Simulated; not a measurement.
# WSe2: Ge on a W site

Aim: put Ge on a W site into a supercell of WSe2 (P-3m1 host), relax it, and see where its spin, its levels and any extra charge sit.

Method: DFT PBE, scalar-relativistic, plane waves, PAW.

## 1. The starting structure

Symmetry: P-3m1, No. 164, trigonal system. Conventional cell: a = 3.318 Å, b = 3.318 Å, c = 24.069 Å, α = 90.00°, β = 90.00°, γ = 120.00°. W (site symmetry 3m) has 6 Se at 2.54 Å in its first shell of neighbours. Se (site symmetry 3m) has 3 W at 2.54 Å in its first shell of neighbours.

As a file:

```
CELL_PARAMETERS angstrom
9.95356 0.00000 0.00000
-4.97678 8.62004 0.00000
0.00000 0.00000 24.06852
ATOMIC_POSITIONS crystal
W 0.22222 0.11111 0.14154
W 0.22222 0.44444 0.14154
W 0.22222 0.77778 0.14154
W 0.55556 0.11111 0.14154
W 0.55556 0.44444 0.14154
W 0.55556 0.77778 0.14154
W 0.88889 0.11111 0.14154
W 0.88889 0.44444 0.14154
W 0.88889 0.77778 0.14154
W 0.11111 0.22222 0.85846
W 0.11111 0.55556 0.85846
W 0.11111 0.88889 0.85846
W 0.44444 0.22222 0.85846
W 0.44444 0.55556 0.85846
W 0.44444 0.88889 0.85846
W 0.77778 0.22222 0.85846
W 0.77778 0.55556 0.85846
W 0.77778 0.88889 0.85846
Se 0.11111 0.22222 0.21059
Se 0.11111 0.55556 0.21059
Se 0.11111 0.88889 0.21059
Se 0.44444 0.22222 0.21059
Se 0.44444 0.55556 0.21059
Se 0.44444 0.88889 0.21059
Se 0.77778 0.22222 0.21059
Se 0.77778 0.55556 0.21059
Se 0.77778 0.88889 0.21059
Se 0.22222 0.11111 0.92756
Se 0.22222 0.44444 0.92756
Se 0.22222 0.77778 0.92756
Se 0.55556 0.11111 0.92756
Se 0.55556 0.44444 0.92756
Se 0.55556 0.77778 0.92756
Se 0.88889 0.11111 0.92756
Se 0.88889 0.44444 0.92756
Se 0.88889 0.77778 0.92756
Se 0.11111 0.22222 0.07244
Se 0.11111 0.55556 0.07244
Se 0.11111 0.88889 0.07244
Se 0.44444 0.22222 0.07244
Se 0.44444 0.55556 0.07244
Se 0.44444 0.88889 0.07244
Se 0.77778 0.22222 0.07244
Se 0.77778 0.55556 0.07244
Se 0.77778 0.88889 0.07244
Se 0.22222 0.11111 0.78941
Se 0.22222 0.44444 0.78941
Se 0.22222 0.77778 0.78941
Se 0.55556 0.11111 0.78941
Se 0.55556 0.44444 0.78941
Se 0.55556 0.77778 0.78941
Se 0.88889 0.11111 0.78941
Se 0.88889 0.44444 0.78941
Se 0.88889 0.77778 0.78941
```

The runs take a perfect supercell of 54 atoms; the defect goes to fractional position (0.222, 0.111, 0.141).

## 2. The perfect supercell

Contents of input.yaml:

```yaml
crystal:
  lattice:
    - [9.95356, 0.0, 0.0]
    - [-4.97678, 8.620036, 0.0]
    - [0.0, 0.0, 24.068519]
  atoms:
    - { symbol: W, position: [0.222222, 0.111111, 0.141538] }
    - { symbol: W, position: [0.222222, 0.444444, 0.141538] }
    - { symbol: W, position: [0.222222, 0.777778, 0.141538] }
    - { symbol: W, position: [0.555556, 0.111111, 0.141538] }
    - { symbol: W, position: [0.555556, 0.444444, 0.141538] }
    - { symbol: W, position: [0.555556, 0.777778, 0.141538] }
    - { symbol: W, position: [0.888889, 0.111111, 0.141538] }
    - { symbol: W, position: [0.888889, 0.444444, 0.141538] }
    - { symbol: W, position: [0.888889, 0.777778, 0.141538] }
    - { symbol: W, position: [0.111111, 0.222222, 0.858462] }
    - { symbol: W, position: [0.111111, 0.555556, 0.858462] }
    - { symbol: W, position: [0.111111, 0.888889, 0.858462] }
    - { symbol: W, position: [0.444444, 0.222222, 0.858462] }
    - { symbol: W, position: [0.444444, 0.555556, 0.858462] }
    - { symbol: W, position: [0.444444, 0.888889, 0.858462] }
    - { symbol: W, position: [0.777778, 0.222222, 0.858462] }
    - { symbol: W, position: [0.777778, 0.555556, 0.858462] }
    - { symbol: W, position: [0.777778, 0.888889, 0.858462] }
    - { symbol: Se, position: [0.111111, 0.222222, 0.210594] }
    - { symbol: Se, position: [0.111111, 0.555556, 0.210594] }
    - { symbol: Se, position: [0.111111, 0.888889, 0.210594] }
    - { symbol: Se, position: [0.444444, 0.222222, 0.210594] }
    - { symbol: Se, position: [0.444444, 0.555556, 0.210594] }
    - { symbol: Se, position: [0.444444, 0.888889, 0.210594] }
    - { symbol: Se, position: [0.777778, 0.222222, 0.210594] }
    - { symbol: Se, position: [0.777778, 0.555556, 0.210594] }
    - { symbol: Se, position: [0.777778, 0.888889, 0.210594] }
    - { symbol: Se, position: [0.222222, 0.111111, 0.927562] }
    - { symbol: Se, position: [0.222222, 0.444444, 0.927562] }
    - { symbol: Se, position: [0.222222, 0.777778, 0.927562] }
    - { symbol: Se, position: [0.555556, 0.111111, 0.927562] }
    - { symbol: Se, position: [0.555556, 0.444444, 0.927562] }
    - { symbol: Se, position: [0.555556, 0.777778, 0.927562] }
    - { symbol: Se, position: [0.888889, 0.111111, 0.927562] }
    - { symbol: Se, position: [0.888889, 0.444444, 0.927562] }
    - { symbol: Se, position: [0.888889, 0.777778, 0.927562] }
    - { symbol: Se, position: [0.111111, 0.222222, 0.072438] }
    - { symbol: Se, position: [0.111111, 0.555556, 0.072438] }
    - { symbol: Se, position: [0.111111, 0.888889, 0.072438] }
    - { symbol: Se, position: [0.444444, 0.222222, 0.072438] }
    - { symbol: Se, position: [0.444444, 0.555556, 0.072438] }
    - { symbol: Se, position: [0.444444, 0.888889, 0.072438] }
    - { symbol: Se, position: [0.777778, 0.222222, 0.072438] }
    - { symbol: Se, position: [0.777778, 0.555556, 0.072438] }
    - { symbol: Se, position: [0.777778, 0.888889, 0.072438] }
    - { symbol: Se, position: [0.222222, 0.111111, 0.789406] }
    - { symbol: Se, position: [0.222222, 0.444444, 0.789406] }
    - { symbol: Se, position: [0.222222, 0.777778, 0.789406] }
    - { symbol: Se, position: [0.555556, 0.111111, 0.789406] }
    - { symbol: Se, position: [0.555556, 0.444444, 0.789406] }
    - { symbol: Se, position: [0.555556, 0.777778, 0.789406] }
    - { symbol: Se, position: [0.888889, 0.111111, 0.789406] }
    - { symbol: Se, position: [0.888889, 0.444444, 0.789406] }
    - { symbol: Se, position: [0.888889, 0.777778, 0.789406] }
basis:
  ecutwfc: 420
  fft_grid_basis: typed
kpoints:
  mp_grid: { grid: [3, 3, 1] }
hamiltonian:
  xc: pbe
  pseudopotentials: { kind: paw }
scf:
  occupations: { method: gaussian, width: 0.05 }
output:
  forces: true
  stress: false
  eigenvalues: true
  bader: false
  write_density: true
  volumetric_format: npy
```

Started as:

```
$ dft run input.yaml --threads 8 --pin off --max-ram 16384MiB --backend cpu --events-out ev --progress --plain --runs-dir out
```

Standard output, shortened:

```text
Warning: the atoms were moved onto the symmetric positions of the space group found under crystal.symmetry.tolerance 1.0e-5 (fractional; no operation is sought that the atoms, as they stand in a round, miss by more than twice it, and no atom is moved by as much as it), and the run uses [...]
Warning: RAYON_NUM_THREADS=8 ignored (pool sized by the plan → 8); use --threads N
[...]
Pseudopotentials: kind: paw
Pseudopotential: W, paw, valence charge 14, recommended cutoff 420 eV (normal), W.paw
Pseudopotential: Se, paw, valence charge 16, recommended cutoff 420 eV (normal), Se.paw
Functional definition: PBE
[...]
Crystal: 54 atoms, lattice volume = 2065.080 Å³
Basis set: ecut = 420 eV, 40437 PW (Γ), exchange–correlation on 144×144×324 points (8 copies of the dense FFT grid, shifted against one another)
[...]
k-points: 3 of 9
[...]
SCF iter   1: F=—  HF=-383843.645573 eV  |F-HF|=—  |Δ(HF+E_count)|=         —  Δρ=3.46e-3  dr2=4.60e-1  ethr=1.77e-3  ⟨swp⟩=7.3  Hψ=5778  notcnv=0  defer=13
[...]
SCF iter   9: F=-383843.715898 eV  HF=-383843.715898 eV  |F-HF|=2.22e-8  |Δ(HF+E_count)|=   2.63e-7  Δρ=6.34e-7  dr2=1.47e-8  ethr=1.21e-11  ⟨swp⟩=11.3  Hψ=6221  notcnv=0
[...]
SCF converged after 9 iterations
Free energy (F): -383843.715898 eV
[...]
E sigma→0 (E₀):  -383843.715898 eV
Fermi energy:    5.079667 eV
[...]
--- Forces (eV/Å), atoms counted from 1 ---
  atom   1  W      0.00000000     0.00000000     0.00540496
  atom   2  W      0.00000000    -0.00000000     0.00540496
  atom   3  W     -0.00000000     0.00000000     0.00540496
  atom   4  W      0.00000000     0.00000000     0.00540496
  atom   5  W     -0.00000000     0.00000000     0.00540496
  atom   6  W      0.00000000     0.00000000     0.00540496
  atom   7  W     -0.00000000     0.00000000     0.00540496
  atom   8  W     -0.00000000     0.00000000     0.00540496
[...]
--- Band table (eV) ---
[...]
```

Wall time 16 s (8 threads of Intel Xeon 6975P-C (Granite Rapids), shared host); peak memory 12 GiB.

(Continued in part 2 of 4.)
